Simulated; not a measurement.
# C₉H₁₇N₂Y: single points with varied inputs, part 2 of 2

Gaussian basis; the settings change from run to run. Earlier steps stand in the parts before.

**6. LC-wPBE/STO-3G**

Contents of in.yaml:

```yaml
crystal:
  periodic: [false, false, false]
  atoms:
    - {symbol: C, position_ang: [-2.986281, 0.318093, -0.520476]}
    - {symbol: N, position_ang: [-1.941362, -0.649038, -0.306160]}
    - {symbol: C, position_ang: [-2.428193, -1.974176, -0.596041]}
    - {symbol: Y, position_ang: [0.127396, -0.270256, 0.233099]}
    - {symbol: N, position_ang: [0.558004, 1.757565, 0.780382]}
    - {symbol: C, position_ang: [-0.568907, 2.340014, 1.465867]}
    - {symbol: C, position_ang: [1.638004, 2.695491, 0.668415]}
    - {symbol: C, position_ang: [1.353600, -2.535342, -0.362388]}
    - {symbol: C, position_ang: [2.162194, -1.939697, 0.632472]}
    - {symbol: C, position_ang: [2.751740, -0.782670, 0.081912]}
    - {symbol: C, position_ang: [2.289728, -0.647652, -1.241133]}
    - {symbol: C, position_ang: [1.425544, -1.733824, -1.518806]}
    - {symbol: H, position_ang: [-2.627849, 1.338114, -0.350068]}
    - {symbol: H, position_ang: [-3.376567, 0.281970, -1.551574]}
    - {symbol: H, position_ang: [-3.851421, 0.158406, 0.145844]}
    - {symbol: H, position_ang: [-3.265312, -2.266759, 0.060513]}
    - {symbol: H, position_ang: [-1.641282, -2.725771, -0.465611]}
    - {symbol: H, position_ang: [-2.795682, -2.067975, -1.632113]}
    - {symbol: H, position_ang: [-0.998036, 3.206613, 0.934922]}
    - {symbol: H, position_ang: [-0.312723, 2.682238, 2.482413]}
    - {symbol: H, position_ang: [-1.389944, 1.612842, 1.581602]}
    - {symbol: H, position_ang: [1.995323, 3.040723, 1.653340]}
    - {symbol: H, position_ang: [2.487356, 2.247093, 0.147747]}
    - {symbol: H, position_ang: [1.347252, 3.599759, 0.107832]}
    - {symbol: H, position_ang: [0.792418, -3.454147, -0.259877]}
    - {symbol: H, position_ang: [2.339622, -2.331549, 1.625482]}
    - {symbol: H, position_ang: [3.425589, -0.109987, 0.592726]}
    - {symbol: H, position_ang: [2.563576, 0.137676, -1.932387]}
    - {symbol: H, position_ang: [0.926222, -1.927763, -2.457921]}
basis:
  gaussian: {orbitals: STO-3G}
hamiltonian: {xc: {name: LC-wPBE}}
output: {forces: true}
```

On the command line:

```sh
dft run in.yaml --threads 11 --pin off --events-out ev --progress --plain --max-ram 174080MiB --backend cpu
```

The log of the run:

```text
Functional definition: LC-wPBE
  name "LC-wPBE"
  cite "Vydrov & Scuseria, J. Chem. Phys. 125, 234109 (2006) doi:10.1063/1.2409292"
  cite "Heyd & Scuseria, J. Chem. Phys. 120, 7274 (2004) doi:10.1063/1.1668634"
  cite "Ernzerhof & Perdew, J. Chem. Phys. 109, 3313 (1998) doi:10.1063/1.476928"
  cite "Perdew, Burke & Ernzerhof, Phys. Rev. Lett. 77, 3865 (1996) doi:10.1103/PhysRevLett.77.3865"
  parent pbe
  parameter omega = 0.4/bohr
  exchange = pbe_x_sr(omega) + exact_x_lr(omega)
  correlation = pbe_c
1336 factors; integrals over basis functions are off by at most 8.8e-5 eV
582 factors; integrals over basis functions are off by at most 2.5e-6 eV
mean field evaluation 1: about -102188.7667 eV, gradient 2.9e1 eV
mean field evaluation 2: about -102190.6982 eV, gradient 2.0e1 eV
mean field evaluation 4: about -102191.7620 eV, gradient 1.1e0 eV
mean field evaluation 8: about -102191.4354 eV, gradient 5.3e-2 eV
mean field evaluation 16: about -102191.4354 eV, gradient 4.7e-5 eV
mean field -102191.43544192 eV, -3755.4659846476 hartree, gradient 4.7e-5 eV, S^2 0.000000; 0 other end points of the search recorded, 0 dependent functions left out
the calculation of the forces begins
reference -102191.43544192 eV, -3755.4659846479 hartree; 62, 62 occupied and 37, 37 virtual orbitals, 1336 factors
Total energy: -102191.43544192 eV, -3755.4659846479 hartree
Atom 0 at    -2.986281     0.318093    -0.520476 Å, force    -1.554356     1.183560    -0.299941 eV/Å
Atom 1 at    -1.941362    -0.649038    -0.306160 Å, force     1.810697     0.535229     0.631311 eV/Å
Atom 2 at    -2.428193    -1.974176    -0.596041 Å, force    -0.777574    -1.735494    -0.449377 eV/Å
Atom 3 at     0.127396    -0.270256     0.233099 Å, force     1.328228    -1.230858    -0.426368 eV/Å
Atom 4 at     0.558004     1.757565     0.780382 Å, force     0.118960    -1.616216    -0.638388 eV/Å
Atom 5 at    -0.568907     2.340014     1.465867 Å, force    -1.431712     0.944710     0.883967 eV/Å
Atom 6 at     1.638004     2.695491     0.668415 Å, force     1.345782     1.448104    -0.038243 eV/Å
Atom 7 at     1.353600    -2.535342    -0.362388 Å, force    -0.659735    -0.302885     0.239538 eV/Å
Atom 8 at     2.162194    -1.939697     0.632472 Å, force    -0.222628     0.001042     0.711176 eV/Å
Atom 9 at     2.751740    -0.782670     0.081912 Å, force    -0.068268     0.506710     0.355836 eV/Å
Atom 10 at     2.289728    -0.647652    -1.241133 Å, force    -0.152243     0.601948    -0.302892 eV/Å
Atom 11 at     1.425544    -1.733824    -1.518806 Å, force    -0.485256     0.131619    -0.446724 eV/Å
Atom 12 at    -2.627849     1.338114    -0.350068 Å, force     0.140510     0.128173     0.040331 eV/Å
Atom 13 at    -3.376567     0.281970    -1.551574 Å, force    -0.026890    -0.024515    -0.096212 eV/Å
Atom 14 at    -3.851421     0.158406     0.145844 Å, force    -0.091753    -0.037844     0.076628 eV/Å
Atom 15 at    -3.265312    -2.266759     0.060513 Å, force    -0.098476    -0.009963     0.083016 eV/Å
Atom 16 at    -1.641282    -2.725771    -0.465611 Å, force     0.205615    -0.043989     0.047631 eV/Å
Atom 17 at    -2.795682    -2.067975    -1.632113 Å, force    -0.044955     0.016281    -0.093393 eV/Å
Atom 18 at    -0.998036     3.206613     0.934922 Å, force    -0.004068     0.126066    -0.064104 eV/Å
Atom 19 at    -0.312723     2.682238     2.482413 Å, force     0.041332     0.046996     0.121575 eV/Å
Atom 20 at    -1.389944     1.612842     1.581602 Å, force    -0.073703    -0.264880    -0.028155 eV/Å
Atom 21 at     1.995323     3.040723     1.653340 Å, force     0.026610     0.023567     0.113576 eV/Å
Atom 22 at     2.487356     2.247093     0.147747 Å, force     0.129961    -0.155041    -0.105623 eV/Å
Atom 23 at     1.347252     3.599759     0.107832 Å, force    -0.054012     0.093070    -0.065371 eV/Å
Atom 24 at     0.792418    -3.454147    -0.259877 Å, force    -0.082491    -0.413220    -0.004023 eV/Å
Atom 25 at     2.339622    -2.331549     1.625482 Å, force     0.158479    -0.205758     0.306154 eV/Å
Atom 26 at     3.425589    -0.109987     0.592726 Å, force     0.377326     0.194358     0.165273 eV/Å
Atom 27 at     2.563576     0.137676    -1.932387 Å, force     0.209024     0.214073    -0.305342 eV/Å
Atom 28 at     0.926222    -1.927763    -2.457921 Å, force    -0.064401    -0.154844    -0.411855 eV/Å
Dipole moment:    -0.125197    -0.051628     0.272745 e Å
```

It took 2.3 s on 11 threads of AMD EPYC 7R13, shared host.

Largest force 1.991 eV/Å, dipole 1.46 D.

**7. CAM-B3LYP/def2-mTZVPP**

Options: charge +1, multiplicity 2, D3(BJ) with three-body dispersion.

Edit in.yaml of step 6 so:

```diff
@@ -33,4 +33,5 @@
 basis:
-  gaussian: {orbitals: STO-3G}
-hamiltonian: {xc: {name: LC-wPBE}}
-output: {forces: true}
+  gaussian: {orbitals: def2-mTZVPP}
+total_charge: 1
+magnetization: {spin_polarized: true, initial_magnetization: 1}
+hamiltonian: {xc: {name: CAM-B3LYP}, dispersion: d3bjatm}
```

On the command line:

```sh
dft run in.yaml --threads 11 --pin off --events-out ev --progress --plain --max-ram 174080MiB --backend cuda --devices 0, --max-vram 75GiB
```

The log of the run:

```text
Functional definition: CAM-B3LYP
  name "CAM-B3LYP"
  cite "Yanai, Tew & Handy, Chem. Phys. Lett. 393, 51 (2004) doi:10.1016/j.cplett.2004.06.011"
  cite "Iikura, Tsuneda, Yanai & Hirao, J. Chem. Phys. 115, 3540 (2001) doi:10.1063/1.1383587"
  cite "Becke, Phys. Rev. A 38, 3098 (1988) doi:10.1103/PhysRevA.38.3098"
  cite "Lee, Yang & Parr, Phys. Rev. B 37, 785 (1988) doi:10.1103/PhysRevB.37.785"
  cite "Vosko, Wilk & Nusair, Can. J. Phys. 58, 1200 (1980) doi:10.1139/p80-159"
  parameter alpha = 0.19
  parameter beta = 0.46
  parameter omega = 0.33/bohr
  parameter ac = 0.81
  # Exact exchange under (alpha + beta erf(omega r))/r, Becke's under what is left of 1/r.
  exchange = (1 - alpha - beta)*b88_x + beta*b88_x_sr(omega) + alpha*exact_x + beta*exact_x_lr(omega)
  correlation = (1 - ac)*vwn5_c + ac*lyp_c
3317 factors; their error is unknown
907 factors; integrals over basis functions are off by at most 1.9e-5 eV
mean field evaluation 1: about -13595.5159 eV, gradient 7.9e1 eV
mean field evaluation 2: about -13570.4318 eV, gradient 1.1e2 eV
mean field evaluation 4: about -13623.1938 eV, gradient 1.2e1 eV
mean field evaluation 8: about -13623.8402 eV, gradient 5.2e-1 eV
mean field evaluation 16: about -13623.8161 eV, gradient 3.9e-2 eV
mean field evaluation 32: about -13623.8163 eV, gradient 1.9e-4 eV
mean field -13623.81630320 eV, -500.6660145883 hartree, gradient 8.1e-6 eV, S^2 0.773438; 2 other end points of the search recorded, 0 dependent functions left out
reference -13623.81650823 eV, -500.6660221229 hartree; 48, 47 occupied and 289, 290 virtual orbitals, 3317 factors
Total energy: -13624.54372719 eV, -500.6927469269 hartree
```

It took 6.5 s on 1 × H100 with 11 threads of AMD EPYC 7R13, shared host.

⟨S²⟩ 0.773.

**8. HSE06/ANO-RCC-VTZP**

Options: D3(BJ) dispersion.

Edit in.yaml of step 7 so:

```diff
@@ -33,5 +33,4 @@
 basis:
-  gaussian: {orbitals: def2-mTZVPP}
-total_charge: 1
-magnetization: {spin_polarized: true, initial_magnetization: 1}
-hamiltonian: {xc: {name: CAM-B3LYP}, dispersion: d3bjatm}
+  gaussian: {orbitals: ANO-RCC-VTZP}
+hamiltonian: {xc: {name: HSE06}, dispersion: d3bj}
+output: {forces: true}
```

Same command.

The log of the run:

```text
Functional definition: HSE06
  name "HSE06"
  cite "Heyd, Scuseria & Ernzerhof, J. Chem. Phys. 118, 8207 (2003) doi:10.1063/1.1564060"
  cite "Krukau, Vydrov, Izmaylov & Scuseria, J. Chem. Phys. 125, 224106 (2006) doi:10.1063/1.2404663"
  cite "Heyd & Scuseria, J. Chem. Phys. 120, 7274 (2004) doi:10.1063/1.1668634"
  cite "Ernzerhof & Perdew, J. Chem. Phys. 109, 3313 (1998) doi:10.1063/1.476928"
  cite "Perdew, Burke & Ernzerhof, Phys. Rev. Lett. 77, 3865 (1996) doi:10.1103/PhysRevLett.77.3865"
  parent pbe
  parameter a = 0.25
  parameter omega = 0.11/bohr
  # The whole range is PBE's own exchange, as in plane waves. The composition of these papers is wPBEh.
  exchange = pbe_x - a*pbe_x_sr(omega) + a*exact_x_sr(omega)
  correlation = pbe_c
4178 factors; their error is unknown
272 factors; integrals over basis functions are off by at most 4.3e-7 eV
mean field evaluation 1: about -104656.6257 eV, gradient 1.2e2 eV
mean field evaluation 2: about -104540.2226 eV, gradient 2.3e2 eV
mean field evaluation 4: about -104688.0099 eV, gradient 1.7e1 eV
mean field evaluation 8: about -104688.5713 eV, gradient 2.8e-1 eV
mean field evaluation 16: about -104688.6522 eV, gradient 1.5e-3 eV
mean field -104688.65219490 eV, -3847.2370076456 hartree, gradient 2.9e-5 eV, S^2 0.000000; 0 other end points of the search recorded, 0 dependent functions left out
the calculation of the forces begins
reference -104688.65231849 eV, -3847.2370121872 hartree; 62, 62 occupied and 574, 574 virtual orbitals, 4178 factors
Total energy: -104689.28029233 eV, -3847.2600898003 hartree
Relativity: scalar
Atom 0 at    -2.986281     0.318093    -0.520476 Å, force    -0.032252     0.036439    -0.008021 eV/Å
Atom 1 at    -1.941362    -0.649038    -0.306160 Å, force     0.093368     0.007848     0.028183 eV/Å
Atom 2 at    -2.428193    -1.974176    -0.596041 Å, force    -0.013698    -0.044580    -0.006716 eV/Å
Atom 3 at     0.127396    -0.270256     0.233099 Å, force    -0.039116     0.064320    -0.018781 eV/Å
Atom 4 at     0.558004     1.757565     0.780382 Å, force    -0.022156    -0.094555    -0.021630 eV/Å
Atom 5 at    -0.568907     2.340014     1.465867 Å, force    -0.034319     0.016723     0.026843 eV/Å
Atom 6 at     1.638004     2.695491     0.668415 Å, force     0.037394     0.029641    -0.004411 eV/Å
Atom 7 at     1.353600    -2.535342    -0.362388 Å, force    -0.017465    -0.018570     0.003867 eV/Å
Atom 8 at     2.162194    -1.939697     0.632472 Å, force     0.000166    -0.008167     0.028154 eV/Å
Atom 9 at     2.751740    -0.782670     0.081912 Å, force     0.009084     0.017128     0.013885 eV/Å
Atom 10 at     2.289728    -0.647652    -1.241133 Å, force     0.001953     0.016618    -0.018891 eV/Å
Atom 11 at     1.425544    -1.733824    -1.518806 Å, force    -0.010216    -0.001951    -0.021588 eV/Å
Atom 12 at    -2.627849     1.338114    -0.350068 Å, force    -0.012183    -0.028710    -0.005605 eV/Å
Atom 13 at    -3.376567     0.281970    -1.551574 Å, force     0.011270     0.001196     0.025122 eV/Å
Atom 14 at    -3.851421     0.158406     0.145844 Å, force     0.022114     0.003961    -0.015432 eV/Å
Atom 15 at    -3.265312    -2.266759     0.060513 Å, force     0.020822     0.006759    -0.014756 eV/Å
Atom 16 at    -1.641282    -2.725771    -0.465611 Å, force    -0.025288     0.019136    -0.004301 eV/Å
Atom 17 at    -2.795682    -2.067975    -1.632113 Å, force     0.009659     0.002092     0.024427 eV/Å
Atom 18 at    -0.998036     3.206613     0.934922 Å, force     0.011272    -0.022558     0.011309 eV/Å
Atom 19 at    -0.312723     2.682238     2.482413 Å, force    -0.005717    -0.009041    -0.024382 eV/Å
Atom 20 at    -1.389944     1.612842     1.581602 Å, force     0.022352     0.021016    -0.002799 eV/Å
Atom 21 at     1.995323     3.040723     1.653340 Å, force    -0.007427    -0.009018    -0.022912 eV/Å
Atom 22 at     2.487356     2.247093     0.147747 Å, force    -0.024311     0.014942     0.014747 eV/Å
Atom 23 at     1.347252     3.599759     0.107832 Å, force     0.006554    -0.022624     0.012397 eV/Å
Atom 24 at     0.792418    -3.454147    -0.259877 Å, force     0.020152     0.033155    -0.002811 eV/Å
Atom 25 at     2.339622    -2.331549     1.625482 Å, force    -0.007632     0.013944    -0.034607 eV/Å
Atom 26 at     3.425589    -0.109987     0.592726 Å, force    -0.023698    -0.024456    -0.018502 eV/Å
Atom 27 at     2.563576     0.137676    -1.932387 Å, force    -0.009376    -0.027753     0.024263 eV/Å
Atom 28 at     0.926222    -1.927763    -2.457921 Å, force     0.018694     0.007064     0.032948 eV/Å
Dipole moment:    -0.037308    -0.080953     0.254377 e Å
```

It took 17 s on 1 × H100 with 11 threads of AMD EPYC 7R13, shared host; peak host memory 3.1 GiB.

Largest force 0.099 eV/Å, dipole 1.29 D.

**9. wB97M-V/x2c-TZVPPall**

This run has charge +1, multiplicity 2, a grid of angular degree 47, relativity set to scalar, high accuracy.

Edit in.yaml of step 8 so:

```diff
@@ -33,4 +33,6 @@
 basis:
-  gaussian: {orbitals: ANO-RCC-VTZP}
-hamiltonian: {xc: {name: HSE06}, dispersion: d3bj}
-output: {forces: true}
+  gaussian: {orbitals: x2c-TZVPPall, final_grid: {core_spheres: 20, valence_spheres: 16, degree: 47}}
+total_charge: 1
+magnetization: {spin_polarized: true, initial_magnetization: 1}
+hamiltonian: {xc: {name: wB97M-V}, pseudopotentials: {relativity: scalar}}
+accuracy: high
```

Same command.

The log of the run:

```text
Functional definition: wB97M-V
  name "wB97M-V"
  cite "Mardirossian & Head-Gordon, J. Chem. Phys. 144, 214110 (2016) doi:10.1063/1.4952647"
  cite "Becke, J. Chem. Phys. 107, 8554 (1997) doi:10.1063/1.475007"
  cite "Vydrov & Van Voorhis, J. Chem. Phys. 133, 244103 (2010) doi:10.1063/1.3521275"
  # Of w^i u^j: cxij and so on, Table III.
  parameter omega = 0.3/bohr
  parameter cx = 0.15
  parameter cx01 = 1.007
  parameter cx10 = 0.259
  parameter css00 = 0.443
  parameter css04 = -1.437
  parameter css10 = -4.535
  parameter css20 = -3.390
  parameter css43 = 4.278
  parameter cos00 = 1.000
  parameter cos10 = 1.358
  parameter cos20 = 2.924
  parameter cos21 = -8.812
  parameter cos60 = -1.390
  parameter cos61 = 9.142
  parameter b = 6.0
  parameter c = 0.01
  gx(w, u) = 1 - cx + cx01*u + cx10*w
  gss(w, u) = css00 + css04*u^4 + css10*w + css20*w^2 + css43*w^4*u^3
  gos(w, u) = cos00 + cos10*w + (cos20 + cos21*u)*w^2 + (cos60 + cos61*u)*w^6
  exchange = spin_sum(e_x_unif_sr(omega)*gx(b97_w, b97_u_x)) + cx*exact_x_sr(omega) + exact_x_lr(omega)
  correlation = spin_sum(e_c_pw_mod_same_spin*gss(b97_w, b97_u_same))
      + integral(e_c_pw_mod_opposite_spin*gos(b97_w_opposite, b97_u_opposite)) + vv10(b, c)
11984 factors; integrals over basis functions are off by at most 5.8e-7 eV
1158 factors; integrals over basis functions are off by at most 2.3e-9 eV
mean field evaluation 1: about -104670.3909 eV, gradient 7.2e1 eV
mean field evaluation 2: about -104666.8388 eV, gradient 7.8e1 eV
mean field evaluation 4: about -104693.7113 eV, gradient 6.1e0 eV
mean field evaluation 8: about -104694.1455 eV, gradient 8.1e-1 eV
mean field evaluation 16: about -104694.2012 eV, gradient 2.5e-1 eV
mean field evaluation 32: about -104694.2023 eV, gradient 1.1e-4 eV
mean field -104694.20232659 eV, -3847.4409712229 hartree, gradient 8.0e-8 eV, S^2 0.755186; 2 other end points of the search recorded, 0 dependent functions left out
reference -104694.20233725 eV, -3847.4409716148 hartree; 62, 61 occupied and 596, 597 virtual orbitals, 11984 factors
Total energy: -104694.20233725 eV, -3847.4409716148 hartree
Relativity: scalar
```

Run time: 28 s. Hardware: 1 × H100 with 11 threads of AMD EPYC 7R13, shared host; peak host memory 3.5 GiB.

⟨S²⟩ 0.755.

**10. All runs side by side**

| level | charge | multiplicity | geometry | functions | energy (eV) | time |
| --- | --- | --- | --- | --- | --- | --- |
| wPBEh/def2-mTZVP | 0 | 1 | relaxed | 293 | -13624.083 | 9 s |
| wB97X/def2-SVP | -1 | 2 | relaxed | 270 | -13622.405 | 22 s |
| B97/def2-TZVPD | 0 | 1 | relaxed, point charge | 600 | -13635.426 | 28 s |
| wB97/def2-TZVPD | 0 | 1 | relaxed | 600 | -13637.297 | 18 s |
| LC-wPBE/STO-3G | 0 | 1 | relaxed | 99 | -102191.435 | 2.3 s |
| CAM-B3LYP/def2-mTZVPP | 1 | 2 | relaxed | 337 | -13624.544 | 6.5 s |
| HSE06/ANO-RCC-VTZP | 0 | 1 | relaxed | 636 | -104689.280 | 17 s |
| wB97M-V/x2c-TZVPPall | 1 | 2 | relaxed | 658 | -104694.202 | 28 s |

**11. Results**

This closing draws on all 2 parts.

| quantity | value |
| --- | --- |
| runs | 8 |
| quickest | LC-wPBE/STO-3G, 2.3 s |
| slowest | B97/def2-TZVPD, 28 s |
| spread of total energies, same state and geometry | 91065.2 eV |
| dipole, same state and geometry | 1.29 to 1.46 D |

**Reading.** Run time spans a factor of 12, from LC-wPBE/STO-3G to B97/def2-TZVPD. The jobs differ in tasks and options as well as level. Total energies at one charge and spin differ by 91065 eV between levels, so only differences within one level mean anything. Some of these runs are scalar-relativistic and others not, which shifts the totals of all-electron atoms past neon by several eV an atom and more; core potentials, where a basis has them, take the core out of the total altogether. At the PBE0-D4/def2-TZVP geometry and in the same state, the sound runs without point charges leave forces up to 1.99 eV/Å (LC-wPBE/STO-3G). At that geometry and state the dipole changes by 13 % between the lowest and highest value.
